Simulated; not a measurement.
# Si2GeH (quartet): PBE, r2SCAN, B97M-V, PBE0, B3LYP over vertical spin and charge gaps and displaced geometries, cc-pVDZ

How well do these functionals follow the top wave-function level for Si2GeH (quartet) over vertical spin and charge gaps and displaced geometries?

Method: cc-pVDZ, all electrons in the functionals; program: unnamed code, Gaussian basis.

To be run: PBE, r2SCAN, B97M-V, PBE0, B3LYP, at charge 0, quartet; charge 0, doublet; charge 0, sextet; charge 1, triplet; charge 1, quintet; displaced geometry v1; displaced geometry v2 (not every functional at every point).

31 further runs of the same task are left out: 19 that didn't finish, 12 set aside as unsound or not needed.

## Step 1: What is computed

The geometry is a PBE0/def2-TZVP stationary point (not a proven minimum). No spin-orbit coupling is included. The filled d shell of Ge may be among the frozen orbitals whatever the setting's name suggests; the logs give the count.

4 atoms, charge 0, spin multiplicity 4.

Atoms are counted from 1 here; the program's logs count them from 0.

Bond lengths: Ge1–Si2 2.343 Å, Si2–Si3 2.244 Å, Si3–H4 1.654 Å. Angles: Ge1–Si2–Si3 169.0°, Si2–Si3–H4 53.0°.

No dispersion term is added; B97M-V holds VV10 nonlocal correlation. B3LYP takes the VWN-RPA correlation.

The geometry shown and the zero of energy belong to the point charge 0, quartet. The yardstick, UCCSD(T), and other wave-function levels (R restricted, U unrestricted, valence and pair active spaces) come from earlier runs.

## Step 2: PBE, charge 0, quartet

File in.yaml:

```yaml
crystal:
  periodic: [false, false, false]
  atoms:
    - {symbol: Ge, position_ang: [0.000020, -0.248209, 2.585879]}
    - {symbol: Si, position_ang: [-0.000008, -0.469422, 0.253680]}
    - {symbol: Si, position_ang: [0.000029, -0.249426, -1.979811]}
    - {symbol: H, position_ang: [-0.000042, 0.967057, -0.859748]}
basis:
  gaussian: {orbitals: cc-pVDZ}
magnetization: {spin_polarized: true, initial_magnetization: 3}
hamiltonian: {xc: {name: PBE}}
output: {orbitals: {seedname: orbitals}}
```

The run is started by

```sh
> dft run in.yaml --threads 1 --pin off --events-out ev --progress --plain --max-ram 2393MiB
```

Output, cut to the lines that bear on the results:

```text
Functional definition: PBE
  name "PBE"
  cite "Perdew, Burke & Ernzerhof, Phys. Rev. Lett. 77, 3865 (1996) doi:10.1103/PhysRevLett.77.3865"
  parent pbe
[...]
743 factors; integrals over basis functions are off by at most 1.5e-3 eV
[...]
mean field -72268.60420807 eV, -2655.8222192274 hartree, gradient 6.7e-6 eV, S^2 3.758174; 6 other end points of the search recorded, 0 dependent functions left out
reference -72268.60424152 eV, -2655.8222204566 hartree; 32, 29 occupied and 36, 39 virtual orbitals, 743 factors
Total energy: -72268.60424152 eV, -2655.8222204566 hartree
```

Wall time 14 s (1 thread of Intel Xeon at 2.50GHz, shared host).

From the report: ⟨S²⟩ of the determinant 3.758 (pure quartet: 3.75).

## Step 3: PBE, charge 0, doublet

in.yaml: that of step 2 with these lines changed.

```diff
@@ -9,3 +9,3 @@
   gaussian: {orbitals: cc-pVDZ}
-magnetization: {spin_polarized: true, initial_magnetization: 3}
+magnetization: {spin_polarized: true, initial_magnetization: 1}
 hamiltonian: {xc: {name: PBE}}
```

Launched as before.

Output, cut to the lines that bear on the results:

```text
Functional definition: PBE
  name "PBE"
  cite "Perdew, Burke & Ernzerhof, Phys. Rev. Lett. 77, 3865 (1996) doi:10.1103/PhysRevLett.77.3865"
  parent pbe
[...]
743 factors; integrals over basis functions are off by at most 1.5e-3 eV
[...]
mean field -72269.44391891 eV, -2655.8530780314 hartree, gradient 1.7e-5 eV, S^2 0.804286; 8 other end points of the search recorded, 0 dependent functions left out
reference -72269.44394965 eV, -2655.8530791611 hartree; 31, 30 occupied and 37, 38 virtual orbitals, 743 factors
Total energy: -72269.44394965 eV, -2655.8530791611 hartree
```

Wall time 15 s (1 thread of Intel Xeon at 2.50GHz, shared host).

From the report: ⟨S²⟩ of the determinant 0.804 (pure doublet: 0.75).

From charge 0, quartet: -19.4 kcal/mol.

## Step 4: PBE, charge 0, sextet

in.yaml: that of step 3 with these lines changed.

```diff
@@ -9,3 +9,3 @@
   gaussian: {orbitals: cc-pVDZ}
-magnetization: {spin_polarized: true, initial_magnetization: 1}
+magnetization: {spin_polarized: true, initial_magnetization: 5}
 hamiltonian: {xc: {name: PBE}}
```

Launched as before.

Output, cut to the lines that bear on the results:

```text
Functional definition: PBE
  name "PBE"
  cite "Perdew, Burke & Ernzerhof, Phys. Rev. Lett. 77, 3865 (1996) doi:10.1103/PhysRevLett.77.3865"
  parent pbe
[...]
743 factors; integrals over basis functions are off by at most 1.5e-3 eV
[...]
mean field -72265.74926598 eV, -2655.7173020406 hartree, gradient 5.4e-6 eV, S^2 8.754690; 7 other end points of the search recorded, 0 dependent functions left out
reference -72265.74930076 eV, -2655.7173033186 hartree; 33, 28 occupied and 35, 40 virtual orbitals, 743 factors
Total energy: -72265.74930076 eV, -2655.7173033186 hartree
```

It took 26 s on 1 thread of Intel Xeon at 2.50GHz, shared host.

From the report: ⟨S²⟩ of the determinant 8.755 (pure sextet: 8.75).

From charge 0, quartet: +65.8 kcal/mol.

## Step 5: PBE, charge 1, quintet

in.yaml: that of step 4 with these lines changed.

```diff
@@ -9,3 +9,4 @@
   gaussian: {orbitals: cc-pVDZ}
-magnetization: {spin_polarized: true, initial_magnetization: 5}
+total_charge: 1
+magnetization: {spin_polarized: true, initial_magnetization: 4}
 hamiltonian: {xc: {name: PBE}}
```

The command is unchanged.

Output, cut to the lines that bear on the results:

```text
Functional definition: PBE
  name "PBE"
  cite "Perdew, Burke & Ernzerhof, Phys. Rev. Lett. 77, 3865 (1996) doi:10.1103/PhysRevLett.77.3865"
  parent pbe
[...]
743 factors; integrals over basis functions are off by at most 1.5e-3 eV
[...]
mean field -72260.44432390 eV, -2655.5223490149 hartree, gradient 1.2e-5 eV, S^2 6.003892; 0 other end points of the search recorded, 0 dependent functions left out
reference -72260.44435904 eV, -2655.5223503063 hartree; 32, 28 occupied and 36, 40 virtual orbitals, 743 factors
Total energy: -72260.44435904 eV, -2655.5223503063 hartree
```

It took 5.5 s on 1 thread of Intel Xeon at 2.50GHz, shared host.

From the report: ⟨S²⟩ of the determinant 6.004 (pure quintet: 6.00).

From charge 0, quartet: +188.2 kcal/mol.

## Step 6: PBE, displaced geometry v1

File in.yaml:

```yaml
crystal:
  periodic: [false, false, false]
  atoms:
    - {symbol: Ge, position_ang: [0.002357, -0.250054, 2.608100]}
    - {symbol: Si, position_ang: [0.001496, -0.487409, 0.264748]}
    - {symbol: Si, position_ang: [0.049497, -0.208103, -2.011356]}
    - {symbol: H, position_ang: [-0.053351, 0.945566, -0.861491]}
basis:
  gaussian: {orbitals: cc-pVDZ}
magnetization: {spin_polarized: true, initial_magnetization: 3}
hamiltonian: {xc: {name: PBE}}
output: {orbitals: {seedname: orbitals}}
```

Same command.

Output, cut to the lines that bear on the results:

```text
Functional definition: PBE
  name "PBE"
  cite "Perdew, Burke & Ernzerhof, Phys. Rev. Lett. 77, 3865 (1996) doi:10.1103/PhysRevLett.77.3865"
  parent pbe
[...]
743 factors; integrals over basis functions are off by at most 1.5e-3 eV
[...]
mean field -72268.61875117 eV, -2655.8227536764 hartree, gradient 1.5e-5 eV, S^2 3.758140; 6 other end points of the search recorded, 0 dependent functions left out
reference -72268.61878472 eV, -2655.8227549092 hartree; 32, 29 occupied and 36, 39 virtual orbitals, 743 factors
Total energy: -72268.61878472 eV, -2655.8227549092 hartree
```

Run time: 17 s. Hardware: 1 thread of Intel Xeon at 2.50GHz, shared host.

From the report: ⟨S²⟩ of the determinant 3.758 (pure quartet: 3.75).

From charge 0, quartet: -0.3 kcal/mol.

## Step 7: PBE, displaced geometry v2

File in.yaml:

```yaml
crystal:
  periodic: [false, false, false]
  atoms:
    - {symbol: Ge, position_ang: [0.064589, -0.224460, 2.576720]}
    - {symbol: Si, position_ang: [-0.100314, -0.437299, 0.256115]}
    - {symbol: Si, position_ang: [-0.023656, -0.249727, -1.985556]}
    - {symbol: H, position_ang: [0.059381, 0.911486, -0.847279]}
basis:
  gaussian: {orbitals: cc-pVDZ}
magnetization: {spin_polarized: true, initial_magnetization: 3}
hamiltonian: {xc: {name: PBE}}
output: {orbitals: {seedname: orbitals}}
```

Same command.

Output, cut to the lines that bear on the results:

```text
Functional definition: PBE
  name "PBE"
  cite "Perdew, Burke & Ernzerhof, Phys. Rev. Lett. 77, 3865 (1996) doi:10.1103/PhysRevLett.77.3865"
  parent pbe
[...]
743 factors; integrals over basis functions are off by at most 1.3e-3 eV
[...]
mean field -72268.57272490 eV, -2655.8210622420 hartree, gradient 4.8e-6 eV, S^2 3.758232; 6 other end points of the search recorded, 0 dependent functions left out
reference -72268.57275834 eV, -2655.8210634708 hartree; 32, 29 occupied and 36, 39 virtual orbitals, 743 factors
Total energy: -72268.57275834 eV, -2655.8210634708 hartree
```

It took 14 s on 1 thread of Intel Xeon at 2.50GHz, shared host.

From the report: ⟨S²⟩ of the determinant 3.758 (pure quartet: 3.75).

From charge 0, quartet: +0.7 kcal/mol.

## Step 8: r2SCAN, charge 0, quartet

File in.yaml:

```yaml
crystal:
  periodic: [false, false, false]
  atoms:
    - {symbol: Ge, position_ang: [0.000020, -0.248209, 2.585879]}
    - {symbol: Si, position_ang: [-0.000008, -0.469422, 0.253680]}
    - {symbol: Si, position_ang: [0.000029, -0.249426, -1.979811]}
    - {symbol: H, position_ang: [-0.000042, 0.967057, -0.859748]}
basis:
  gaussian: {orbitals: cc-pVDZ}
magnetization: {spin_polarized: true, initial_magnetization: 3}
hamiltonian: {xc: {name: r2SCAN}}
output: {forces: true}
```

Same command.

Output:

```text
Functional definition: r2SCAN
  name "r2SCAN"
  cite "Furness, Kaplan, Ning, Perdew & Sun, J. Phys. Chem. Lett. 11, 8208 (2020) doi:10.1021/acs.jpclett.0c02405"
  cite "Furness, Kaplan, Ning, Perdew & Sun, J. Phys. Chem. Lett. 11, 9248 (2020) doi:10.1021/acs.jpclett.0c03077"
  parent r2scan
  parameter k0 = 0.174
  parameter k1 = 0.065
  parameter a1 = 4.9479
  exchange = r2scan_x(k0 = k0, k1 = k1, a1 = a1)
  correlation = r2scan_c
743 factors; integrals over basis functions are off by at most 1.5e-3 eV
mean field evaluation 1: about -72282.5876 eV, gradient 8.0e0 eV
mean field evaluation 2: about -72281.9522 eV, gradient 1.1e1 eV
mean field evaluation 4: about -72283.2251 eV, gradient 1.5e0 eV
mean field evaluation 8: about -72283.2486 eV, gradient 8.4e-2 eV
mean field evaluation 16: about -72283.2487 eV, gradient 1.0e-4 eV
mean field evaluation 32: about -72282.7810 eV, gradient 6.0e-1 eV
mean field -72283.24868449 eV, -2656.3603938095 hartree, gradient 2.9e-5 eV, S^2 3.767693; 4 other end points of the search recorded, 0 dependent functions left out
the calculation of the forces begins
reference -72283.24869549 eV, -2656.3603942134 hartree; 32, 29 occupied and 36, 39 virtual orbitals, 743 factors
Total energy: -72283.24869549 eV, -2656.3603942134 hartree
Atom 0 at     0.000020    -0.248209     2.585879 Å, force    -0.000011     0.020700     0.166596 eV/Å
Atom 1 at    -0.000008    -0.469422     0.253680 Å, force     0.000016    -0.108808     0.283183 eV/Å
Atom 2 at     0.000029    -0.249426    -1.979811 Å, force    -0.000004    -0.032038    -0.489365 eV/Å
Atom 3 at    -0.000042     0.967057    -0.859748 Å, force    -0.000001     0.120146     0.039587 eV/Å
Dipole moment:    -0.000006    -0.012700    -0.043141 e Å
```

It took 26 s on 1 thread of Intel Xeon at 2.50GHz, shared host.

From the report: ⟨S²⟩ of the determinant 3.768 (pure quartet: 3.75).

## Step 9: r2SCAN, charge 0, doublet

in.yaml: that of step 8 with these lines changed.

```diff
@@ -9,4 +9,3 @@
   gaussian: {orbitals: cc-pVDZ}
-magnetization: {spin_polarized: true, initial_magnetization: 3}
+magnetization: {spin_polarized: true, initial_magnetization: 1}
 hamiltonian: {xc: {name: r2SCAN}}
-output: {forces: true}
```

Same command.

Output, cut to the lines that bear on the results:

```text
Functional definition: r2SCAN
  name "r2SCAN"
  cite "Furness, Kaplan, Ning, Perdew & Sun, J. Phys. Chem. Lett. 11, 8208 (2020) doi:10.1021/acs.jpclett.0c02405"
  cite "Furness, Kaplan, Ning, Perdew & Sun, J. Phys. Chem. Lett. 11, 9248 (2020) doi:10.1021/acs.jpclett.0c03077"
  parent r2scan
[...]
743 factors; integrals over basis functions are off by at most 1.5e-3 eV
[...]
mean field -72283.94059091 eV, -2656.3858209013 hartree, gradient 2.1e-5 eV, S^2 0.974666; 7 other end points of the search recorded, 0 dependent functions left out
reference -72283.94060160 eV, -2656.3858212943 hartree; 31, 30 occupied and 37, 38 virtual orbitals, 743 factors
Total energy: -72283.94060160 eV, -2656.3858212943 hartree
```

Wall time 38 s (1 thread of Intel Xeon at 2.50GHz, shared host).

From the report: ⟨S²⟩ of the determinant 0.975 (pure doublet: 0.75).

From charge 0, quartet: -16.0 kcal/mol.

## Step 10: r2SCAN, charge 0, sextet

in.yaml: that of step 9 with these lines changed.

```diff
@@ -9,3 +9,3 @@
   gaussian: {orbitals: cc-pVDZ}
-magnetization: {spin_polarized: true, initial_magnetization: 1}
+magnetization: {spin_polarized: true, initial_magnetization: 5}
 hamiltonian: {xc: {name: r2SCAN}}
```

The command is unchanged.

Output, cut to the lines that bear on the results:

```text
Functional definition: r2SCAN
  name "r2SCAN"
  cite "Furness, Kaplan, Ning, Perdew & Sun, J. Phys. Chem. Lett. 11, 8208 (2020) doi:10.1021/acs.jpclett.0c02405"
  cite "Furness, Kaplan, Ning, Perdew & Sun, J. Phys. Chem. Lett. 11, 9248 (2020) doi:10.1021/acs.jpclett.0c03077"
  parent r2scan
[...]
743 factors; integrals over basis functions are off by at most 1.5e-3 eV
[...]
mean field -72280.37779961 eV, -2656.2548907361 hartree, gradient 5.4e-6 eV, S^2 8.762431; 7 other end points of the search recorded, 0 dependent functions left out
reference -72280.37781093 eV, -2656.2548911519 hartree; 33, 28 occupied and 35, 40 virtual orbitals, 743 factors
Total energy: -72280.37781093 eV, -2656.2548911519 hartree
```

Run time: 98 s. Hardware: 1 thread of Intel Xeon at 2.50GHz, shared host.

From the report: ⟨S²⟩ of the determinant 8.762 (pure sextet: 8.75).

From charge 0, quartet: +66.2 kcal/mol.

## Step 11: r2SCAN, charge 1, quintet

in.yaml: that of step 10 with these lines changed.

```diff
@@ -9,3 +9,4 @@
   gaussian: {orbitals: cc-pVDZ}
-magnetization: {spin_polarized: true, initial_magnetization: 5}
+total_charge: 1
+magnetization: {spin_polarized: true, initial_magnetization: 4}
 hamiltonian: {xc: {name: r2SCAN}}
```

Launched as before.

Output, cut to the lines that bear on the results:

```text
Functional definition: r2SCAN
  name "r2SCAN"
  cite "Furness, Kaplan, Ning, Perdew & Sun, J. Phys. Chem. Lett. 11, 8208 (2020) doi:10.1021/acs.jpclett.0c02405"
  cite "Furness, Kaplan, Ning, Perdew & Sun, J. Phys. Chem. Lett. 11, 9248 (2020) doi:10.1021/acs.jpclett.0c03077"
  parent r2scan
[...]
743 factors; integrals over basis functions are off by at most 1.5e-3 eV
[...]
mean field -72274.93207685 eV, -2656.0547641158 hartree, gradient 3.9e-5 eV, S^2 6.008794; 0 other end points of the search recorded, 0 dependent functions left out
reference -72274.93208882 eV, -2656.0547645556 hartree; 32, 28 occupied and 36, 40 virtual orbitals, 743 factors
Total energy: -72274.93208882 eV, -2656.0547645556 hartree
```

Wall time 12 s (1 thread of Intel Xeon at 2.50GHz, shared host).

From the report: ⟨S²⟩ of the determinant 6.009 (pure quintet: 6.00).

From charge 0, quartet: +191.8 kcal/mol.

## Step 12: r2SCAN, displaced geometry v1

File in.yaml:

```yaml
crystal:
  periodic: [false, false, false]
  atoms:
    - {symbol: Ge, position_ang: [0.002357, -0.250054, 2.608100]}
    - {symbol: Si, position_ang: [0.001496, -0.487409, 0.264748]}
    - {symbol: Si, position_ang: [0.049497, -0.208103, -2.011356]}
    - {symbol: H, position_ang: [-0.053351, 0.945566, -0.861491]}
basis:
  gaussian: {orbitals: cc-pVDZ}
magnetization: {spin_polarized: true, initial_magnetization: 3}
hamiltonian: {xc: {name: r2SCAN}}
```

The command is unchanged.

Output, cut to the lines that bear on the results:

```text
Functional definition: r2SCAN
  name "r2SCAN"
  cite "Furness, Kaplan, Ning, Perdew & Sun, J. Phys. Chem. Lett. 11, 8208 (2020) doi:10.1021/acs.jpclett.0c02405"
  cite "Furness, Kaplan, Ning, Perdew & Sun, J. Phys. Chem. Lett. 11, 9248 (2020) doi:10.1021/acs.jpclett.0c03077"
  parent r2scan
[...]
743 factors; integrals over basis functions are off by at most 1.5e-3 eV
[...]
mean field -72283.24982582 eV, -2656.3604357526 hartree, gradient 1.4e-5 eV, S^2 3.767706; 3 other end points of the search recorded, 0 dependent functions left out
reference -72283.24983684 eV, -2656.3604361573 hartree; 32, 29 occupied and 36, 39 virtual orbitals, 743 factors
Total energy: -72283.24983684 eV, -2656.3604361573 hartree
```

It took 21 s on 1 thread of Intel Xeon at 2.50GHz, shared host.

From the report: ⟨S²⟩ of the determinant 3.768 (pure quartet: 3.75).

From charge 0, quartet: 0.0 kcal/mol.

(Continued in part 2 of 3.)
